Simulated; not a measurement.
# HF on a Si(100) slab cut from the Fd-3m phase: a line through an energy map, part 2 of 3

Aim: follow the energy of HF on a Si(100) slab cut from the Fd-3m phase (16 atoms of substrate and one adsorbate in a 2 × 2 cell) along one coordinate, height of the HF axis above the plane of Si13, with the other held at distance F17-H18 = 1.099 Å.

DFT PBE, scalar-relativistic, plane waves, PAW.

### Step 5. The run at (1.099 Å, 2.08 Å)

input.yaml

```yaml
crystal:
  lattice:
    - [7.7354122308, 0.0, 0.0]
    - [0.0, 7.7354122308, 0.0]
    - [0.0, 0.0, 22.1119220869]
  atoms:
    - { symbol: Si, position: [0.0, 0.25, 0.1808978878] }
    - { symbol: Si, position: [0.0, 0.75, 0.1808978878] }
    - { symbol: Si, position: [0.5, 0.25, 0.1808978878] }
    - { symbol: Si, position: [0.5, 0.75, 0.1808978878] }
    - { symbol: Si, position: [0.0, 0.0, 0.2427396673] }
    - { symbol: Si, position: [0.0, 0.5, 0.2427396673] }
    - { symbol: Si, position: [0.5, 0.0, 0.2427396673] }
    - { symbol: Si, position: [0.5, 0.5, 0.2427396673] }
    - { symbol: Si, position: [0.25, 0.0, 0.3062012269] }
    - { symbol: Si, position: [0.25, 0.5, 0.3062012269] }
    - { symbol: Si, position: [0.75, 0.0, 0.3062012269] }
    - { symbol: Si, position: [0.75, 0.5, 0.3062012269] }
    - { symbol: Si, position: [0.25, 0.25, 0.3668573928] }
    - { symbol: Si, position: [0.25, 0.75, 0.3668573928] }
    - { symbol: Si, position: [0.75, 0.25, 0.3668573928] }
    - { symbol: Si, position: [0.75, 0.75, 0.3668573928] }
    - { symbol: F, position: [0.1789630619, 0.25, 0.4609242945] }
    - { symbol: H, position: [0.3210369381, 0.25, 0.4609242945] }
basis:
  ecutwfc: 420
kpoints:
  mp_grid: { grid: [4, 4, 1] }
hamiltonian:
  xc: pbe
scf:
  occupations: { method: gaussian, width: 0.05 }
output:
  forces: true
  eigenvalues: true
  write_density: true
  write_potential: true
  elf: true
  volumetric_format: npy
efield:
  axis: 3
  dipole_correction: true
  ramp_width: 0.04
```

Command:

```bash
> dft run input.yaml --threads 1 --pin off --max-ram 3072MiB --backend cpu --events-out ev --progress --plain --runs-dir out
```

Log:

```text
Warning: RAYON_NUM_THREADS=1 ignored (pool sized by the plan → 1); use --threads N
Engine: dft, x86_64-unknown-linux-gnu
Pseudopotentials: kind: paw
Pseudopotential: Si, paw, valence charge 4, recommended cutoff 420 eV (normal), Si.paw
Pseudopotential: F, paw, valence charge 7, recommended cutoff 420 eV (normal), F.paw
Pseudopotential: H, paw, valence charge 1, recommended cutoff 420 eV (normal), H.paw
Functional definition: PBE
  parameter kappa = 0.804
  parameter beta = 0.06672455060314922
  exchange = pbe_x(kappa = kappa, mu = beta*pi^2/3)
  correlation = pbe_c(beta = beta)
Crystal: 18 atoms, lattice volume = 1323.102 Å³
Basis set: ecut = 420 eV, 25797 PW (Γ), exchange–correlation on 108×108×300 points (8 copies of the dense FFT grid, shifted against one another)
Bands: 54, of which v1, the nominal top of the filled ones, is band 36 counted from 1 (35 counted from 0)
Symmetry: 2 space group operations
Space group: Pm (ITA 6), of the structure as read, at distance tolerance 1.1e-4 Å
k-points: 9 of 16 (time reversal used)
Non-local potential: Si, projectors of the file, l = 0: 2, l = 1: 2, l = 2: 2
Non-local potential: F, projectors of the file, l = 0: 2, l = 1: 2, l = 2: 1
Non-local potential: H, projectors of the file, l = 0: 2, l = 1: 1
PAW form: soft (Blöchl's): semilocal exchange-correlation on the pseudo side does not see the compensation charge
PAW one-centre angular grid: Si, 110 points (default); XC on 64 Gauss nodes
PAW one-centre angular grid: F, 110 points (default); XC on 64 Gauss nodes
PAW one-centre angular grid: H, 110 points (default); XC on 64 Gauss nodes
Initial density: superposition of atomic densities (neutral atoms: chi_scale 0, normalization atom), corrected by the library's trained network
Initial wavefunctions: pseudopotential atomic-orbital guess
Functional: x = pbe(κ = 0.804, μ = 0.2195149727645171), c = pbe(β = 0.06672455060314922)
SCF iter   1: F=—  HF=-10981.771201 eV  |F-HF|=—  |Δ(HF+E_count)|=         —  Δρ=2.35e-3  dr2=1.46e-1  ethr=1.77e-3  p=0.162 e·Å  D=2.21e-2 V/Å  ΔV_dip=-0.49 eV  dr2_dipole=1.16e-2  V_vac-E_F(+/−)=4.81/5.30 eV  ⟨swp⟩=9.3  Hψ=2806  notcnv=0  defer=22
efield: sawtooth ramp at fractional position 0.8009 (placed from the atoms, in the widest stretch of the axis that holds none; the zero of the levels goes with the place), width 0.0400; the density the first Hamiltonian is built on has a dipole p = 0.162 e·Å; the dipole correction subtracts the counter field D = 2.21e-2 V/Å, which shifts the + side's vacuum level by -0.49 eV against the − side's; the planar-averaged density in the ramp window peaks in size at 1.2e-5 e/Å³
preconditioner: auto → LDOS  [metal: Δε(μ)=0.029 eV  Ē_g=6.914 eV  σ=0.050 eV  W_gap=0.30  n_scr=102 (ndim 8)  ℏωp=8.5 eV  f_vac=0.602  D(μ)=9.02/eV (n_scr^D=26)  β→1.0]
SCF iter   2: F=—  HF=-10981.755313 eV  |F-HF|=—  |Δ(HF+E_count)|=   1.59e-2  Δρ=1.04e-3  dr2=2.93e-2  ethr=2.03e-4  p=0.149 e·Å  D=2.04e-2 V/Å  ΔV_dip=-0.45 eV  dr2_dipole=4.43e-5  V_vac-E_F(+/−)=4.88/5.34 eV  ⟨swp⟩=3.8  Hψ=950  notcnv=0  defer=99
SCF iter   3: F=—  HF=-10981.754454 eV  |F-HF|=—  |Δ(HF+E_count)|=   8.59e-4  Δρ=3.28e-4  dr2=4.97e-3  ethr=4.07e-5  p=0.150 e·Å  D=2.05e-2 V/Å  ΔV_dip=-0.45 eV  dr2_dipole=2.45e-4  V_vac-E_F(+/−)=4.87/5.32 eV  ⟨swp⟩=2.1  Hψ=706  notcnv=0  defer=99
SCF iter   4: F=—  HF=-10981.754242 eV  |F-HF|=—  |Δ(HF+E_count)|=   2.13e-4  Δρ=1.42e-4  dr2=5.89e-4  ethr=6.90e-6  p=0.148 e·Å  D=2.03e-2 V/Å  ΔV_dip=-0.45 eV  dr2_dipole=5.22e-5  V_vac-E_F(+/−)=4.87/5.32 eV  ⟨swp⟩=2.0  Hψ=665  notcnv=0  defer=99
SCF iter   5: F=—  HF=-10981.754262 eV  |F-HF|=—  |Δ(HF+E_count)|=   2.05e-5  Δρ=3.55e-5  dr2=5.12e-5  ethr=8.18e-7  p=0.148 e·Å  D=2.02e-2 V/Å  ΔV_dip=-0.45 eV  dr2_dipole=1.84e-6  V_vac-E_F(+/−)=4.88/5.32 eV  ⟨swp⟩=2.2  Hψ=685  notcnv=0  defer=99
SCF iter   6: F=—  HF=-10981.754453 eV  |F-HF|=—  |Δ(HF+E_count)|=   1.90e-4  Δρ=1.07e-5  dr2=4.03e-6  ethr=7.11e-8  p=0.148 e·Å  D=2.02e-2 V/Å  ΔV_dip=-0.45 eV  dr2_dipole=4.94e-7  V_vac-E_F(+/−)=4.88/5.32 eV  ⟨swp⟩=2.4  Hψ=734  notcnv=0  defer=99
SCF iter   7: F=—  HF=-10981.754455 eV  |F-HF|=—  |Δ(HF+E_count)|=   2.05e-6  Δρ=3.62e-6  dr2=3.58e-7  ethr=5.59e-9  p=0.147 e·Å  D=2.02e-2 V/Å  ΔV_dip=-0.45 eV  dr2_dipole=3.26e-9  V_vac-E_F(+/−)=4.88/5.32 eV  ⟨swp⟩=2.8  Hψ=744  notcnv=0  defer=99
SCF iter   8: F=-10981.754455 eV  HF=-10981.754455 eV  |F-HF|=3.85e-8  |Δ(HF+E_count)|=   6.18e-7  Δρ=1.17e-6  dr2=4.85e-8  ethr=1.39e-10  p=0.147 e·Å  D=2.02e-2 V/Å  ΔV_dip=-0.45 eV  dr2_dipole=3.08e-9  V_vac-E_F(+/−)=4.88/5.32 eV  ⟨swp⟩=23.3  Hψ=4751  notcnv=0
SCF 1 converged in 8 iterations: F = -10981.754455 eV  dr2 = 4.85e-8
WARN: The output density's exchange-correlation potential varies sharply where the density is thin. Do not read a vacuum level from v_tot or v_xc, or from such a field of the output density. On a cell that repeats whose density bears no net charge and no dipole along the vacuum's axis use v_es (v_loc + v_h of the components); under efield.dipole_correction with no amplitude use v_es + v_field, which holds any external_charges[].barrier, or the levels of the report's work_function block, which leave it out; under a non-zero efield.amplitude the vacuum is tilted and has no level; on a cell that repeats and bears such a dipole with no correction it is tilted too, and efield.dipole_correction with no amplitude gives each side of its ramp a level where efield: is served; in a cell that repeats whose density bears a net charge (total_charge, or a fill off its count) it is curved and has none; of a slab under crystal.periodic whose density bears no net charge use v_es, which has a level on each side, short of where the two are joined; of another it falls or rises all the way out and has none; of a slab beside external_charges read slab_vacuum_level instead, which it has where they leave it neutral. The grid or the basis barely resolves most such structure, and the values can differ between equally converged runs; as a rule a tighter scf.convergence.dr2_threshold does not remove it. Where the density itself ripples (under the LDA too) a higher basis.ecutwfc lessens it. The files hold the spikes' plane waves up to the density's cutoff. Files: v_tot_of_output_density and the like, and their columns of v_z.tsv (output.write_potential); v_xc_of_output_density and the like, and their columns of v_comp_z.tsv (output.write_potential_components). Measured: with its Gaussian average of σ = 0.25 Å subtracted twice, the exchange-correlation potential is over 0.1 eV at 234 of the grid points where the equally averaged density (valence and model cores) is under 1e-3 e/Å³, and 0.402 eV at the most among them, at an averaged density of 9.4e-4 e/Å³. The input density's (outcome.potential() and, of a run that writes arrays, v_tot and v_xc) is over 0.1 eV, so measured, at 212 points of its own thin density, 0.402 eV at the most. See output.write_potential in the manual, Limitations
SCF converged after 8 iterations
Free energy (F): -10981.754455 eV
Harris-Foulkes:  -10981.754455 eV  (|F-HF|=3.85e-8)
Internal energy: -10981.742551 eV  (E = F + TS)
E sigma→0 (E₀):  -10981.748503 eV
Entropy (-TS):   -0.011904 eV (-0.661 meV/atom)
Fermi energy:    -2.260853 eV
Dipole field:    D = 0.020134 V/Å  (p = 0.147219 e·Å, saw-weighted, corrected)
Work function:   Φ+ = 4.8769 eV   Φ− = 5.3221 eV
Levels:          The Fermi level and band energies are counted from a zero that moves with the ramp; work functions are not
--- Per-component energies (eV) ---
  E_band       = -530.480167
  E_kinetic    = 821.663760
  E_local      = -15370.413182  (includes V_loc(G=0)·N_el)
  E_nonlocal   = 490.193938
  E_hartree    = 7228.609517
  E_xc         = -949.890886
  E_vxc        = -831.107400  (∫ρ·V_xc dr)
  E_paw        = -8397.900011  (= ΣΔE_a)
  E_vpaw       = -98.871907  (= ΣTr[D̂ρ^β])
  E_aug_tail   = 0.001330  (compensation charges beyond the density's cutoff)
  E_efield     = 0.001482  (sawtooth field / dipole correction)
  E_vefield    = 0.835971  (∫n·V_field dr)
  E_ewald      = 5195.991501
  E_smearing   = -0.011904  (= −TS)
  E_closure    = 0.000000  (closes the sum)
  Σ components = -10981.754455   (vs F -10981.754455, Δ=0.00e0)
--- Forces (eV/Å), atoms counted from 1 ---
  atom   1  Si     0.04202631     0.00000000     0.18223347
  atom   2  Si     0.00759352     0.00000000     0.16937148
  atom   3  Si     0.06040483     0.00000000     0.13167597
  atom   4  Si     0.00701420     0.00000000     0.14502718
  atom   5  Si    -0.02996674    -0.07169594    -0.22302567
  atom   6  Si    -0.02996674     0.07169594    -0.22302567
  atom   7  Si    -0.08944607     0.09276110    -0.14565030
  atom   8  Si    -0.08944607    -0.09276110    -0.14565030
  atom   9  Si    -0.17758132    -0.23338486     0.13978825
  atom  10  Si    -0.17758132     0.23338486     0.13978825
  atom  11  Si     0.00695707    -0.05191269     0.06418504
  atom  12  Si     0.00695707     0.05191269     0.06418504
  atom  13  Si     0.95232894     0.00000000    -0.78913289
  atom  14  Si    -0.03990679     0.00000000     0.07408187
  atom  15  Si    -0.24425025     0.00000000     0.06048902
  atom  16  Si     0.02776602     0.00000000    -0.02005976
  atom  17  F      2.50130522     0.00000000     0.60739629
  atom  18  H     -2.73426156     0.00000000    -0.23165662
  max |Σ_I F_I| component: 5.37e-5 eV/Å
--- Band table (eV; the first three rows and the last of 9) ---
  k-point 0: bands = ["-28.0342", "-13.0770", "-11.6654", "-11.6420", "-11.3990", "-11.3759", "-10.9614", "-10.0537", "-9.7251", "-9.6355", "-9.5291", "-8.9817", "-8.8029", "-8.5818", "-8.3449", "-8.0552", "-7.5623", "-7.3182", "-7.1689", "-5.1834", "-5.1432", "-4.4648", "-4.2208", "-4.0903", "-4.0123", "-3.8653", "-3.6999", "-3.5813", "-3.5224", "-3.3534", "-3.2694", "-3.2229", "-3.0909", "-2.8321", "-2.2875", "-2.1765", "-2.0415", "-1.8666", "-1.5171", "-1.3126", "-0.9544", "-0.5094", "-0.3598", "-0.1351", "0.1952", "0.3653", "0.4170", "0.4599", "0.4672", "0.5226", "0.6172", "0.9445", "1.1431", "1.3867"]
  k-point 1: bands = ["-28.0342", "-12.9492", "-12.0371", "-11.5705", "-11.3289", "-11.2417", "-10.8314", "-10.3713", "-10.2034", "-9.8772", "-9.4417", "-9.0403", "-8.2963", "-8.1282", "-8.1123", "-7.6787", "-7.2986", "-7.2498", "-7.1263", "-5.3499", "-5.3101", "-5.0141", "-4.8315", "-4.3963", "-4.2753", "-4.2075", "-3.9209", "-3.3764", "-3.3066", "-3.2262", "-3.1653", "-3.1131", "-3.0680", "-2.9474", "-2.5202", "-2.4449", "-2.2867", "-1.8283", "-1.6679", "-1.4747", "-0.8383", "-0.2713", "-0.0053", "0.1334", "0.2573", "0.4743", "0.6693", "0.9270", "0.9507", "1.0059", "1.4957", "1.5752", "1.5976", "1.6198"]
  k-point 2: bands = ["-28.0342", "-12.5988", "-12.5589", "-11.5245", "-11.0494", "-10.9340", "-10.8421", "-10.8365", "-10.4818", "-10.3404", "-9.3876", "-8.3659", "-8.2923", "-8.1947", "-7.4625", "-7.4375", "-7.4334", "-7.2417", "-5.8630", "-5.8018", "-5.3109", "-5.2526", "-5.2167", "-5.1938", "-5.1396", "-5.1283", "-3.6833", "-3.6728", "-3.0267", "-2.9280", "-2.9068", "-2.8876", "-2.8795", "-2.7283", "-2.3735", "-2.3546", "-2.2633", "-2.2229", "-2.2199", "-1.9222", "-0.5242", "-0.4598", "0.0190", "0.0479", "0.4251", "0.5831", "0.6745", "1.1952", "1.5283", "1.7136", "1.7721", "1.8098", "2.0005", "2.1099"]
  k-point 8: bands = ["-28.0342", "-12.1874", "-12.0948", "-12.0639", "-12.0565", "-11.4757", "-10.5710", "-10.2747", "-10.2452", "-10.2384", "-9.3076", "-8.2918", "-8.0478", "-8.0175", "-8.0146", "-7.7399", "-6.3635", "-6.3411", "-6.3369", "-6.2455", "-5.2252", "-5.1876", "-5.1480", "-5.1450", "-5.0810", "-5.0757", "-5.0605", "-5.0091", "-2.8994", "-2.7983", "-2.7822", "-2.7301", "-2.5549", "-2.5541", "-2.5321", "-2.3540", "-1.7368", "-1.6704", "-1.6483", "-1.5303", "-1.3172", "-1.2970", "-1.2917", "-1.2368", "0.6931", "1.6706", "1.6976", "1.7373", "1.9155", "2.1788", "2.2448", "2.2556", "2.2826", "2.3246"]
```

It took 21 s on 1 thread of AMD EPYC 9R45 (Zen 5), shared host; peak memory 1.3 GiB.

From the log: work function 4.88 eV (top face), 5.32 eV (bottom face); dipole along +c 0.147 e·Å per cell.

Density in a lattice plane of the grid's cell (edges 7.74 and 22.11 Å, at 0.250 of the third edge), which holds Si and F and H.

Ten even steps from '0' (0.00 e/Å³) to '9' (3.67 e/Å³):
```
00000000
00000000
00000000
00000000
00000000
00000000
00000000
00000000
00000000
00000000
09600000
00000010
00000000
00000000
00000000
00000000
10001000
00000000
00000000
00000000
```
Columns run along the first of these edges and rows up along the second, over one cell in 8 and 20 even steps from the bottom left corner. Atoms in the plane (fractional): Si at (0.00, 0.18), Si at (0.50, 0.18), Si at (0.25, 0.37), Si at (0.75, 0.37), F at (0.18, 0.46), H at (0.32, 0.46).

ELF in the same plane.

Values, 12 rows by 6 columns:
```
0.00 0.00 0.00 0.00 0.00 0.00
0.00 0.00 0.00 0.00 0.00 0.00
0.00 0.00 0.00 0.00 0.00 0.00
0.00 0.00 0.00 0.00 0.00 0.00
0.00 0.00 0.00 0.00 0.00 0.00
0.05 0.69 0.34 0.04 0.05 0.03
0.02 0.39 0.61 0.35 0.94 0.95
0.08 0.62 0.41 0.08 0.50 0.49
0.34 0.06 0.06 0.33 0.05 0.06
0.74 0.71 0.70 0.73 0.71 0.69
0.75 0.17 0.14 0.75 0.16 0.14
0.00 0.00 0.00 0.00 0.00 0.00
```
Columns run along the first of these edges and rows up along the second, over one cell in 6 and 12 even steps from the bottom left corner. Atoms in the plane (fractional): Si at (0.00, 0.18), Si at (0.50, 0.18), Si at (0.25, 0.37), Si at (0.75, 0.37), F at (0.18, 0.46), H at (0.32, 0.46).

Both are smooth fields of the valence electrons: close to the nuclei they are not physical.

Outside the cores ELF peaks at 0.97 beside Si, off the lines to its neighbours, 1.0 Å from Si; 0.96 at H; 0.94 on the Si–Si line, 1.1 Å from Si.

### Step 6. Point (1.099 Å, 2.60 Å)

Edit input.yaml of step 5 so:

```diff
@@ -22,4 +22,4 @@
     - { symbol: Si, position: [0.75, 0.75, 0.3668573928] }
-    - { symbol: F, position: [0.1789630619, 0.25, 0.4609242945] }
-    - { symbol: H, position: [0.3210369381, 0.25, 0.4609242945] }
+    - { symbol: F, position: [0.1789630619, 0.25, 0.4844410199] }
+    - { symbol: H, position: [0.3210369381, 0.25, 0.4844410199] }
 basis:
@@ -35,6 +35,2 @@
   eigenvalues: true
-  write_density: true
-  write_potential: true
-  elf: true
-  volumetric_format: npy
 efield:
```

Command:

```bash
> dft run input.yaml --threads 1 --pin off --max-ram 3072MiB --backend cpu --events-out ev --progress --plain --runs-dir out
```

Log, cut to the lines that bear on the results:

```text
[...]
SCF converged after 9 iterations
Free energy (F): -10981.916181 eV
[...]
E sigma→0 (E₀):  -10981.911258 eV
Entropy (-TS):   -0.009846 eV (-0.547 meV/atom)
Fermi energy:    -2.347211 eV
Dipole field:    D = 0.007793 V/Å  (p = 0.056982 e·Å, saw-weighted, corrected)
Work function:   Φ+ = 5.1233 eV   Φ− = 5.2956 eV
[...]
  atom   2  Si     0.01945154     0.00000000     0.17376801
  atom   3  Si     0.02604545     0.00000000     0.14917832
  atom   4  Si    -0.01895517     0.00000000     0.16545471
  atom   5  Si    -0.02026661    -0.03011257    -0.23481542
  atom   6  Si    -0.02026661     0.03011257    -0.23481542
  atom   7  Si    -0.01402240     0.06352368    -0.21465642
  atom   8  Si    -0.01402240    -0.06352368    -0.21465642
[...]
--- Band table (eV; the first three rows and the last of 9) ---
[...]
```

Run time: 18 s. Hardware: 1 thread of AMD EPYC 9R45 (Zen 5), shared host; peak memory 1.3 GiB.

This gives work function 5.12 eV (top face), 5.30 eV (bottom face); dipole along +c 0.057 e·Å per cell.

### Step 7. Grid point (1.099 Å, 3.00 Å)

Edit input.yaml of step 6 so:

```diff
@@ -22,4 +22,4 @@
     - { symbol: Si, position: [0.75, 0.75, 0.3668573928] }
-    - { symbol: F, position: [0.1789630619, 0.25, 0.4844410199] }
-    - { symbol: H, position: [0.3210369381, 0.25, 0.4844410199] }
+    - { symbol: F, position: [0.1789630619, 0.25, 0.5025308086] }
+    - { symbol: H, position: [0.3210369381, 0.25, 0.5025308086] }
 basis:
```

Command:

```bash
> dft run input.yaml --threads 1 --pin off --max-ram 3072MiB --backend cpu --events-out ev --progress --plain --runs-dir out
```

Log, cut to the lines that bear on the results:

```text
[...]
SCF converged after 9 iterations
Free energy (F): -10981.963988 eV
[...]
E sigma→0 (E₀):  -10981.958984 eV
Entropy (-TS):   -0.010008 eV (-0.556 meV/atom)
Fermi energy:    -2.387775 eV
Dipole field:    D = 0.002322 V/Å  (p = 0.016977 e·Å, saw-weighted, corrected)
Work function:   Φ+ = 5.2355 eV   Φ− = 5.2868 eV
[...]
  atom   2  Si     0.00923826     0.00000000     0.16946478
  atom   3  Si     0.00552558     0.00000000     0.16026001
  atom   4  Si    -0.00999059     0.00000000     0.16589953
  atom   5  Si    -0.00749375    -0.01773874    -0.23712325
  atom   6  Si    -0.00749375     0.01773874    -0.23712325
  atom   7  Si    -0.00015145     0.03103664    -0.22760851
  atom   8  Si    -0.00015145    -0.03103664    -0.22760851
[...]
--- Band table (eV; the first three rows and the last of 9) ---
[...]
```

Wall time 16 s (1 thread of AMD EPYC 9R45 (Zen 5), shared host); peak memory 1.3 GiB.

From the log: work function 5.24 eV (top face), 5.29 eV (bottom face); dipole along +c 0.017 e·Å per cell.

(Part 2 of 3 ends here.)
